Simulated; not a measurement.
# SiO₂: energy over volume and cell shape

Aim: map the energy of SiO₂ (P3_121, No. 152; 9 atoms in the cell) over two coordinates, and find its wells, ridges and stiffness.

Program: an electronic-structure code. Level of theory: DFT PBE, scalar-relativistic, plane waves, PAW. These are calculated values, not measurements.

73 further runs of the same task are left out: 73 set aside as unsound or not needed. Runs told in other sessions of the task aren't counted.

## Step 1: The structure to begin with

It takes space group P3_121 (No. 152, trigonal). Conventional cell: a = 5.022 Å, b = 5.022 Å, c = 5.510 Å, α = 90.00°, β = 90.00°, γ = 120.00°. Around Si (site symmetry 2) lie 4 O at 1.63 Å. O (site symmetry 1) has 2 Si at 1.63 Å in its first shell of neighbours.

Coordinates:

```xyz
9
Lattice="5.0216 0.0000 0.0000 -2.5108 4.3488 0.0000 0.0000 0.0000 5.5097" Properties=species:S:1:pos:R:3 pbc="T T T"
Si    2.3933    0.0000    1.8366
Si   -1.1967    2.0727    3.6731
Si    1.3141    2.2761    0.0000
O     1.4396    1.1120    1.1316
O     3.3388    0.6907    2.9682
O     2.7540    2.5461    4.8047
O     0.2432    1.8027    4.3781
O    -1.0712    3.2368    2.5415
O     0.8280    3.6581    0.7050
```

It is the result of an earlier relaxation at this level (volume 13.37 Å³/atom; gap on the mesh: 5.68 eV).

## Step 2: The zero of the map

input.yaml

```yaml
crystal:
  lattice:
    - [5.0216032265, 0.0, 0.0]
    - [-2.5108016132, 4.3488359619, 0.0]
    - [0.0, 0.0, 5.5097041826]
  atoms:
    - { symbol: Si, position: [0.4766091231, 0.0, 0.3333333333] }
    - { symbol: Si, position: [0.0, 0.4766091231, 0.6666666667] }
    - { symbol: Si, position: [0.5233908769, 0.5233908769, 0.0] }
    - { symbol: O, position: [0.4145274489, 0.2557006051, 0.205385241] }
    - { symbol: O, position: [0.7442993949, 0.1588268438, 0.5387185743] }
    - { symbol: O, position: [0.8411731562, 0.5854725511, 0.8720519076] }
    - { symbol: O, position: [0.2557006051, 0.4145274489, 0.794614759] }
    - { symbol: O, position: [0.1588268438, 0.7442993949, 0.4612814257] }
    - { symbol: O, position: [0.5854725511, 0.8411731562, 0.1279480924] }
basis:
  ecutwfc: 520.0
kpoints:
  mp_grid: { grid: [6, 6, 6] }
hamiltonian:
  xc: pbe
  pseudopotentials: { kind: paw, paw: { folder: soft_1 } }
scf:
  occupations: { method: gaussian, width: 0.05 }
output:
  forces: true
  stress: true
  eigenvalues: true
  write_density: true
  write_potential: true
  elf: true
  volumetric_format: npy
```

On the command line:

```sh
$ dft run input.yaml --threads 2 --pin off --max-ram 4096MiB --backend cpu --events-out ev --progress --plain --runs-dir out
```

The program printed, shortened:

```text
Warning: RAYON_NUM_THREADS=2 ignored (pool sized by the plan → 2); use --threads N
[...]
Pseudopotentials: kind: paw
Pseudopotential: Si, paw, valence charge 4, recommended cutoff 420 eV (normal), <dir>
Pseudopotential: O, paw, valence charge 6, recommended cutoff 420 eV (normal), <dir>
Functional definition: PBE
[...]
Crystal: 9 atoms, lattice volume = 120.322 Å³
Basis set: ecut = 520 eV, 3225 PW (Γ), exchange–correlation on 80×80×90 points (8 copies of the dense FFT grid, shifted against one another)
Bands: 33, of which v1, the nominal top of the filled ones, is band 24 counted from 1 (23 counted from 0)
Symmetry: 6 space group operations
Space group: P3121 (ITA 152), of the structure as read, at distance tolerance 4.9e-5 Å
k-points: 34 of 216 (time reversal used)
[...]
SCF iter   1: F=—  HF=-5327.211653 eV  |F-HF|=—  |Δ(HF+E_count)|=         —  Δρ=1.28e-1  dr2=1.79e1  ethr=3.10e-3  ⟨swp⟩=6.7  Hψ=5859  notcnv=0  defer=23
[...]
SCF iter   8: F=-5322.286509 eV  HF=-5322.286509 eV  |F-HF|=2.58e-9  |Δ(HF+E_count)|=   3.29e-7  Δρ=3.37e-6  dr2=1.21e-8  ethr=2.08e-10  ⟨swp⟩=20.6  Hψ=10376  notcnv=0
[...]
SCF converged after 8 iterations
Free energy (F): -5322.286509 eV
[...]
E sigma→0 (E₀):  -5322.286509 eV
Fermi energy:    4.803632 eV
[...]
--- Forces (eV/Å), atoms counted from 1 ---
  atom   1  Si    -0.00359729     0.00000000     0.00000000
  atom   2  Si     0.00179864    -0.00311534    -0.00000000
  atom   3  Si     0.00179864     0.00311534     0.00000000
  atom   4  O     -0.00026219    -0.00242880     0.00021871
  atom   5  O      0.00223450     0.00098733     0.00021871
  atom   6  O     -0.00197231     0.00144147     0.00021871
  atom   7  O     -0.00197231    -0.00144147    -0.00021871
  atom   8  O     -0.00026219     0.00242880    -0.00021871
[...]
--- Stress (GPa, compression-positive) ---
       -0.004469       0.000000       0.000000
        0.000000      -0.004469       0.000000
        0.000000       0.000000       0.001421
  P = ⅓ Tr σ = -0.0025 GPa (-0.025 kbar)
--- Band table (eV; the first three rows and the last of 34) ---
[...]
```

Run time: 3.2 s. Hardware: 2 threads of AMD EPYC 9R45 (Zen 5), shared host; peak memory 0.5 GiB.

Density in a lattice plane of the grid's cell (edges 5.02 and 5.51 Å, at 0.159 of the third edge), which holds O.

Ten even steps from '0' (0.01 e/Å³) to '9' (7.94 e/Å³):
```
0000000000000000000000
0000000000000000000000
0000000000000000000000
0000000000000000000000
0000000000000000000000
0000000000000000000000
0000000000000001221000
0000000000000024663100
0000000000000136995200
0000000000000125885200
0000000000000013432100
0000000000000001110000
0000000000000000000000
0000000111100000000000
0000001333210000000000
0000001344210000000000
0000001232100000000000
0000000111000000000000
0000000000000000000000
0000000000000000000000
```
Columns run along the first of these edges and rows up along the second, over one cell in 22 and 20 even steps from the bottom left corner. Atoms in the plane (fractional): O at (0.74, 0.54).

ELF in the same plane.

Ten even steps from ' ' (0.00) to '@' (0.84):
```
  ......        ......                      
::--==--::..                                
--++****++--::                            ..
::++**##**++--..                ....      ..
..--++****++--..          ..::======--..    
  ..--====--..          ::==**##%%%%##++::  
    ........          ::++##@@@@@@@@@@%%++..
..                  ..--**%%@@@@##%%@@@@##==
::                  ..==##@@@@##--==%%@@%%**
--                  ..--##@@@@##++**%%@@@@**
::            ........::++%%@@@@@@@@@@@@%%++
..        ..::--====--::--++%%@@@@@@%%##**--
      ..--++**##%%%%##==::::==**##**++==::..
      --**%%@@@@@@@@@@%%++::::::::::....    
    ..==##@@@@@@@@@@@@@@##==::....          
    ..++%%@@@@@@%%@@@@@@##==::......        
    ..==##@@@@@@@@@@@@%%++::............    
      ::==##%%@@@@@@%%**--..    ........    
        ..--**######**--..        ..        
            ..--====--..                    
```
Columns run along the first of these edges and rows up along the second, over one cell in 22 and 20 even steps from the bottom left corner. Atoms in the plane (fractional): O at (0.74, 0.54).

Both are smooth fields of the valence electrons: close to the nuclei they are not physical.

Maxima of ELF outside the ion cores: 0.86 beside O, off the lines to its neighbours, 0.7 Å from O; 0.86 in the shell around O, 0.6 Å from O; 0.85 on the O–Si line, 0.7 Å from O.

## Step 3: The grid

The energy is mapped over volume and the cell's shape.

- volume per atom: 11 values from 12.300 to 14.439 Å³
- c/a of the conventional cell: 11 values from 0.973 to 1.238

Nothing else is relaxed (fractional coordinates fixed). Energies count from the relaxed crystal. Points are written as (first, second).

Below, 8 of the grid's runs; all are launched alike.

## Step 4: Point (13.583 Å³, 1.124)

input.yaml, as its differences from that of step 2:

```diff
@@ -2,5 +2,5 @@
   lattice:
-    - [5.0216032265, 0.0, 0.0]
-    - [-2.5108016132, 4.3488359619, 0.0]
-    - [0.0, 0.0, 5.5097041826]
+    - [5.0078013058, 0.0, 0.0]
+    - [-2.5039006529, 4.3368831479, 0.0]
+    - [0.0, 0.0, 5.6287686677]
   atoms:
@@ -28,5 +28 @@
   eigenvalues: true
-  write_density: true
-  write_potential: true
-  elf: true
-  volumetric_format: npy
```

On the command line:

```sh
$ dft run input.yaml --threads 2 --pin off --max-ram 4096MiB --backend cpu --events-out ev --progress --plain --runs-dir out
```

The program printed, shortened:

```text
Warning: RAYON_NUM_THREADS=2 ignored (pool sized by the plan → 2); use --threads N
[...]
[... 4 set-up lines as earlier in the session ...]
[...]
Crystal: 9 atoms, lattice volume = 122.247 Å³
Basis set: ecut = 520 eV, 3285 PW (Γ), exchange–correlation on 80×80×90 points (8 copies of the dense FFT grid, shifted against one another)
Bands: 33, of which v1, the nominal top of the filled ones, is band 24 counted from 1 (23 counted from 0)
[... 1 set-up line as earlier in the session ...]
Space group: P3121 (ITA 152), of the structure as read, at distance tolerance 5.0e-5 Å
k-points: 34 of 216 (time reversal used)
[...]
SCF iter   8: F=-5322.252398 eV  HF=-5322.252398 eV  |F-HF|=9.23e-10  |Δ(HF+E_count)|=   2.36e-7  Δρ=3.32e-6  dr2=1.14e-8  ethr=2.08e-10  ⟨swp⟩=13.6  Hψ=6385  notcnv=0
[...]
SCF converged after 8 iterations
Free energy (F): -5322.252398 eV
[...]
E sigma→0 (E₀):  -5322.252398 eV
Fermi energy:    4.603879 eV
[...]
--- Forces (eV/Å), atoms counted from 1 ---
  atom   1  Si     0.24878348    -0.00000000     0.00000000
  atom   2  Si    -0.12439174     0.21545281    -0.00000000
  atom   3  Si    -0.12439174    -0.21545281     0.00000000
  atom   4  O      0.02043198     0.18328874    -0.24846038
  atom   5  O     -0.16894869    -0.07394976    -0.24846038
  atom   6  O      0.14851671    -0.10933898    -0.24846038
  atom   7  O      0.14851671     0.10933898     0.24846038
  atom   8  O      0.02043198    -0.18328874     0.24846038
[...]
--- Stress (GPa, compression-positive) ---
       -1.874659       0.000000      -0.000000
        0.000000      -1.874659       0.000000
       -0.000000       0.000000      -4.684424
  P = ⅓ Tr σ = -2.8112 GPa (-28.112 kbar)
--- Band table (eV; the first three rows and the last of 34) ---
[...]
```

Wall time 2.6 s (2 threads of AMD EPYC 9R45 (Zen 5), shared host); peak memory 0.49 GiB.

That is 3.8 meV/atom from the zero.

## Step 5: The same system, input altered

input.yaml, as its differences from that of step 4:

```diff
@@ -22,7 +22,9 @@
   pseudopotentials: { kind: paw, paw: { folder: soft_1 } }
+  hubbard: { sites: [{ species: O, l: f, u_eff: 4.0 }] }
 scf:
   occupations: { method: gaussian, width: 0.05 }
+  max_iter: 60
 output:
   forces: true
+  eigenvalues: true
   stress: true
-  eigenvalues: true
```

On the command line:

```sh
$ dft run input.yaml --threads 2 --pin off --max-ram 4096MiB --backend cpu --events-out ev --progress --plain --runs-dir out
```

The program printed:

```text
Error: inconsistent input (hamiltonian.hubbard.sites[].l, hamiltonian.hubbard.sites[].shell): the file of O doesn't list 4f, and it can't be added: PBE doesn't bind the shell 4f of the free atom, whose level lies at +1.15 eV. Type an atom or ion with it (hamiltonian.pseudopotentials.projection_atoms), take another file or name another shell
```

Run time: 0.04 s. Hardware: 2 threads of AMD EPYC 9R45 (Zen 5), shared host; peak memory 0.073 GiB.

## Step 6: Reading the log

Nothing was computed: the input was turned down at the start. The line that matters: «inconsistent input (hamiltonian.hubbard.sites[].l, hamiltonian.hubbard.sites[].shell): the file of O doesn't list 4f, and it can't be added: PBE doesn't bind the shell 4f of the free atom, whose level lies at +1.15 eV ...»

Look at the input: hamiltonian.hubbard.sites is [{species: O, l: f, u_eff: 4.0}]. 

What to do: delete hamiltonian.hubbard.sites.

## Step 7: Grid point (13.583 Å³, 0.973)

input.yaml, as its differences from that of step 4:

```diff
@@ -2,5 +2,5 @@
   lattice:
-    - [5.0078013058, 0.0, 0.0]
-    - [-2.5039006529, 4.3368831479, 0.0]
-    - [0.0, 0.0, 5.6287686677]
+    - [5.2552224531, 0.0, 0.0]
+    - [-2.6276112265, 4.5511561469, 0.0]
+    - [0.0, 0.0, 5.1112293579]
   atoms:
```

On the command line:

```sh
$ dft run input.yaml --threads 2 --pin off --max-ram 4096MiB --backend cpu --events-out ev --progress --plain --runs-dir out
```

The program printed, shortened:

```text
[...]
SCF converged after 8 iterations
Free energy (F): -5321.879627 eV
[...]
E sigma→0 (E₀):  -5321.879627 eV
Fermi energy:    4.585223 eV
[...]
--- Forces (eV/Å), atoms counted from 1 ---
  atom   1  Si    -1.19904194     0.00000000    -0.00000000
  atom   2  Si     0.59952097    -1.03840078    -0.00000000
  atom   3  Si     0.59952097     1.03840078     0.00000000
  atom   4  O      0.72696978    -0.97855983     0.79145131
  atom   5  O      0.48397278     1.11885421     0.79145131
  atom   6  O     -1.21094256    -0.14029439     0.79145131
  atom   7  O     -1.21094256     0.14029439    -0.79145131
  atom   8  O      0.72696978     0.97855983    -0.79145131
[...]
--- Stress (GPa, compression-positive) ---
       -7.262782       0.000000      -0.000000
        0.000000      -7.262782      -0.000000
       -0.000000      -0.000000       5.049122
  P = ⅓ Tr σ = -3.1588 GPa (-31.588 kbar)
--- Band table (eV; the first three rows and the last of 34) ---
[...]
```

It took 2.7 s on 2 threads of AMD EPYC 9R45 (Zen 5), shared host; peak memory 0.48 GiB.

On the map this point reads 45 meV/atom.

## Step 8: Grid point (12.300 Å³, 1.238)

input.yaml, as its differences from that of step 7:

```diff
@@ -2,5 +2,5 @@
   lattice:
-    - [5.2552224531, 0.0, 0.0]
-    - [-2.6276112265, 4.5511561469, 0.0]
-    - [0.0, 0.0, 5.1112293579]
+    - [4.6916128841, 0.0, 0.0]
+    - [-2.345806442, 4.0630559424, 0.0]
+    - [0.0, 0.0, 5.807278428]
   atoms:
```

On the command line:

```sh
$ dft run input.yaml --threads 2 --pin off --max-ram 4096MiB --backend cpu --events-out ev --progress --plain --runs-dir out
```

The program printed, shortened:

```text
[...]
SCF converged after 8 iterations
Free energy (F): -5321.407546 eV
[...]
E sigma→0 (E₀):  -5321.407546 eV
Fermi energy:    5.777745 eV
[...]
--- Forces (eV/Å), atoms counted from 1 ---
  atom   1  Si     1.77560176    -0.00000000     0.00000000
  atom   2  Si    -0.88780088     1.53771623    -0.00000000
  atom   3  Si    -0.88780088    -1.53771623    -0.00000000
  atom   4  O     -1.49991329     1.23723738    -0.87476963
  atom   5  O     -0.32152236    -1.91758170    -0.87476963
  atom   6  O      1.82143565     0.68034432    -0.87476963
  atom   7  O      1.82143565    -0.68034432     0.87476963
  atom   8  O     -1.49991329    -1.23723738     0.87476963
[...]
--- Stress (GPa, compression-positive) ---
       21.508532      -0.000000       0.000000
       -0.000000      21.508532       0.000000
        0.000000       0.000000       6.969135
  P = ⅓ Tr σ = 16.6621 GPa (166.621 kbar)
--- Band table (eV; the first three rows and the last of 34) ---
[...]
```

It took 2.5 s on 2 threads of AMD EPYC 9R45 (Zen 5), shared host; peak memory 0.46 GiB.

On the map this point reads 98 meV/atom.

## Step 9: Point (13.369 Å³, 1.071)

input.yaml, as its differences from that of step 8:

```diff
@@ -2,5 +2,5 @@
   lattice:
-    - [4.6916128841, 0.0, 0.0]
-    - [-2.345806442, 4.0630559424, 0.0]
-    - [0.0, 0.0, 5.807278428]
+    - [5.0620646106, 0.0, 0.0]
+    - [-2.5310323053, 4.3838765484, 0.0]
+    - [0.0, 0.0, 5.4219774044]
   atoms:
@@ -28 +28,5 @@
   eigenvalues: true
+  write_density: true
+  write_potential: true
+  elf: true
+  volumetric_format: npy
```

On the command line:

```sh
$ dft run input.yaml --threads 2 --pin off --max-ram 4096MiB --backend cpu --events-out ev --progress --plain --runs-dir out
```

The program printed, shortened:

```text
Warning: RAYON_NUM_THREADS=2 ignored (pool sized by the plan → 2); use --threads N
[...]
[... 4 set-up lines as earlier in the session ...]
[...]
Crystal: 9 atoms, lattice volume = 120.322 Å³
Basis set: ecut = 520 eV, 3225 PW (Γ), exchange–correlation on 80×80×90 points (8 copies of the dense FFT grid, shifted against one another)
Bands: 33, of which v1, the nominal top of the filled ones, is band 24 counted from 1 (23 counted from 0)
[... 2 set-up lines as earlier in the session ...]
k-points: 34 of 216 (time reversal used)
[...]
SCF iter   1: F=—  HF=-5327.194821 eV  |F-HF|=—  |Δ(HF+E_count)|=         —  Δρ=1.28e-1  dr2=1.79e1  ethr=3.10e-3  ⟨swp⟩=6.8  Hψ=5823  notcnv=0  defer=22
[...]
SCF iter   8: F=-5322.270236 eV  HF=-5322.270236 eV  |F-HF|=3.97e-9  |Δ(HF+E_count)|=   3.49e-7  Δρ=3.19e-6  dr2=1.11e-8  ethr=2.08e-10  ⟨swp⟩=20.6  Hψ=10349  notcnv=0
[...]
SCF converged after 8 iterations
Free energy (F): -5322.270236 eV
[...]
E sigma→0 (E₀):  -5322.270236 eV
Fermi energy:    4.805956 eV
[...]
--- Forces (eV/Å), atoms counted from 1 ---
  atom   1  Si    -0.27010221    -0.00000000    -0.00000000
  atom   2  Si     0.13505110    -0.23391537     0.00000000
  atom   3  Si     0.13505110     0.23391537     0.00000000
  atom   4  O      0.11985536    -0.20558667     0.19149178
  atom   5  O      0.11811560     0.20659113     0.19149178
  atom   6  O     -0.23797096    -0.00100445     0.19149178
  atom   7  O     -0.23797096     0.00100445    -0.19149178
  atom   8  O      0.11985536     0.20558667    -0.19149178
[...]
--- Stress (GPa, compression-positive) ---
       -0.882528       0.000000       0.000000
        0.000000      -0.882528       0.000000
        0.000000       0.000000       1.794997
  P = ⅓ Tr σ = 0.0100 GPa (0.100 kbar)
--- Band table (eV; the first three rows and the last of 34) ---
[...]
```

It took 3.2 s on 2 threads of AMD EPYC 9R45 (Zen 5), shared host; peak memory 0.5 GiB.

Density in a lattice plane of the grid's cell (edges 5.06 and 5.42 Å, at 0.000 of the third edge), which holds Si.

Ten even steps from '0' (0.01 e/Å³) to '9' (1.11 e/Å³):
```
0000000000000000000000
0000000000000000000000
0000000000000000000000
0000000000000000000000
0000000000000000000000
0000000000000111100000
0000000000001233210000
0000000000113466531000
0000001111124799731000
0000011222235799631000
0000012222234676421000
0000012222113443210000
0000012221111222100000
0000012221112232110000
0000012222123454210000
0000012222235777521000
0000011112235799731000
0000000111124689631000
0000000000012455421000
0000000000001122110000
```
Columns run along the first of these edges and rows up along the second, over one cell in 22 and 20 even steps from the bottom left corner. Atoms in the plane (fractional): Si at (0.48, 0.33).

ELF in the same plane.

Values, 12 rows by 12 columns:
```
0.00 0.00 0.00 0.00 0.01 0.01 0.05 0.17 0.24 0.16 0.03 0.01
0.00 0.00 0.00 0.00 0.00 0.00 0.01 0.01 0.01 0.01 0.00 0.00
0.00 0.00 0.00 0.00 0.01 0.01 0.04 0.16 0.22 0.14 0.03 0.00
0.00 0.00 0.02 0.05 0.05 0.03 0.20 0.59 0.72 0.65 0.31 0.03
0.00 0.02 0.14 0.28 0.20 0.10 0.33 0.73 0.83 0.80 0.59 0.11
0.00 0.05 0.27 0.44 0.42 0.21 0.40 0.76 0.80 0.78 0.58 0.11
0.00 0.03 0.13 0.28 0.36 0.16 0.19 0.54 0.60 0.44 0.22 0.03
0.00 0.02 0.05 0.12 0.15 0.16 0.33 0.14 0.19 0.09 0.03 0.01
0.00 0.03 0.13 0.28 0.36 0.16 0.18 0.55 0.61 0.45 0.21 0.03
0.00 0.05 0.27 0.43 0.42 0.21 0.39 0.76 0.80 0.77 0.57 0.11
0.00 0.02 0.14 0.28 0.20 0.10 0.33 0.73 0.82 0.81 0.59 0.10
0.00 0.00 0.01 0.05 0.04 0.03 0.20 0.60 0.73 0.65 0.31 0.03
```
Columns run along the first of these edges and rows up along the second, over one cell in 12 and 12 even steps from the bottom left corner. Atoms in the plane (fractional): Si at (0.48, 0.33).

Both are smooth fields of the valence electrons: close to the nuclei they are not physical.

Outside the cores ELF peaks at 0.86 beside O, off the lines to its neighbours, 0.7 Å from O; 0.85 on the O–Si line, 0.7 Å from O.

That is 1.8 meV/atom from the zero.

## Step 10: Point (12.513 Å³, 1.179)

input.yaml, as its differences from that of step 9:

```diff
@@ -2,5 +2,5 @@
   lattice:
-    - [5.0620646106, 0.0, 0.0]
-    - [-2.5310323053, 4.3838765484, 0.0]
-    - [0.0, 0.0, 5.4219774044]
+    - [4.7950351196, 0.0, 0.0]
+    - [-2.3975175598, 4.1526222256, 0.0]
+    - [0.0, 0.0, 5.6557439236]
   atoms:
@@ -28,5 +28 @@
   eigenvalues: true
-  write_density: true
-  write_potential: true
-  elf: true
-  volumetric_format: npy
```

On the command line:

```sh
$ dft run input.yaml --threads 2 --pin off --max-ram 4096MiB --backend cpu --events-out ev --progress --plain --runs-dir out
```

The program printed, shortened:

```text
[...]
SCF converged after 8 iterations
Free energy (F): -5321.841968 eV
[...]
E sigma→0 (E₀):  -5321.841968 eV
Fermi energy:    5.585868 eV
[...]
--- Forces (eV/Å), atoms counted from 1 ---
  atom   1  Si     1.01431757     0.00000000     0.00000000
  atom   2  Si    -0.50715878     0.87842478     0.00000000
  atom   3  Si    -0.50715878    -0.87842478     0.00000000
  atom   4  O     -1.03836014     0.73052484    -0.41806393
  atom   5  O     -0.11347300    -1.26450868    -0.41806393
  atom   6  O      1.15183314     0.53398384    -0.41806393
  atom   7  O      1.15183314    -0.53398384     0.41806393
  atom   8  O     -1.03836014    -0.73052484     0.41806393
[...]
--- Stress (GPa, compression-positive) ---
       15.950572       0.000000       0.000000
        0.000000      15.950572       0.000000
        0.000000       0.000000       7.559547
  P = ⅓ Tr σ = 13.1536 GPa (131.536 kbar)
--- Band table (eV; the first three rows and the last of 34) ---
[...]
```

Run time: 2.8 s. Hardware: 2 threads of AMD EPYC 9R45 (Zen 5), shared host; peak memory 0.47 GiB.

That is 49 meV/atom from the zero.

## Step 11: Grid point (13.369 Å³, 1.238)

input.yaml, as its differences from that of step 10:

```diff
@@ -2,5 +2,5 @@
   lattice:
-    - [4.7950351196, 0.0, 0.0]
-    - [-2.3975175598, 4.1526222256, 0.0]
-    - [0.0, 0.0, 5.6557439236]
+    - [4.8237804275, 0.0, 0.0]
+    - [-2.4118902137, 4.1775163925, 0.0]
+    - [0.0, 0.0, 5.9708754132]
   atoms:
```

On the command line:

```sh
$ dft run input.yaml --threads 2 --pin off --max-ram 4096MiB --backend cpu --events-out ev --progress --plain --runs-dir out
```

The program printed, shortened:

```text
[...]
SCF converged after 8 iterations
Free energy (F): -5321.850606 eV
[...]
E sigma→0 (E₀):  -5321.850606 eV
Fermi energy:    4.748083 eV
[...]
--- Forces (eV/Å), atoms counted from 1 ---
  atom   1  Si     1.25130752    -0.00000000    -0.00000000
  atom   2  Si    -0.62565376     1.08366410     0.00000000
  atom   3  Si    -0.62565376    -1.08366410    -0.00000000
  atom   4  O     -0.54444150     0.90360996    -0.96122232
  atom   5  O     -0.51032843    -0.92330515    -0.96122232
  atom   6  O      1.05476993     0.01969519    -0.96122232
  atom   7  O      1.05476993    -0.01969519     0.96122232
  atom   8  O     -0.54444150    -0.90360996     0.96122232
[...]
--- Stress (GPa, compression-positive) ---
        4.216500       0.000000       0.000000
       -0.000000       4.216500       0.000000
        0.000000       0.000000     -10.608068
  P = ⅓ Tr σ = -0.7250 GPa (-7.250 kbar)
--- Band table (eV; the first three rows and the last of 34) ---
[...]
```

It took 2.7 s on 2 threads of AMD EPYC 9R45 (Zen 5), shared host; peak memory 0.46 GiB.

Energy on the map's scale: 48 meV/atom.

(Part 1 of 2 ends here.)
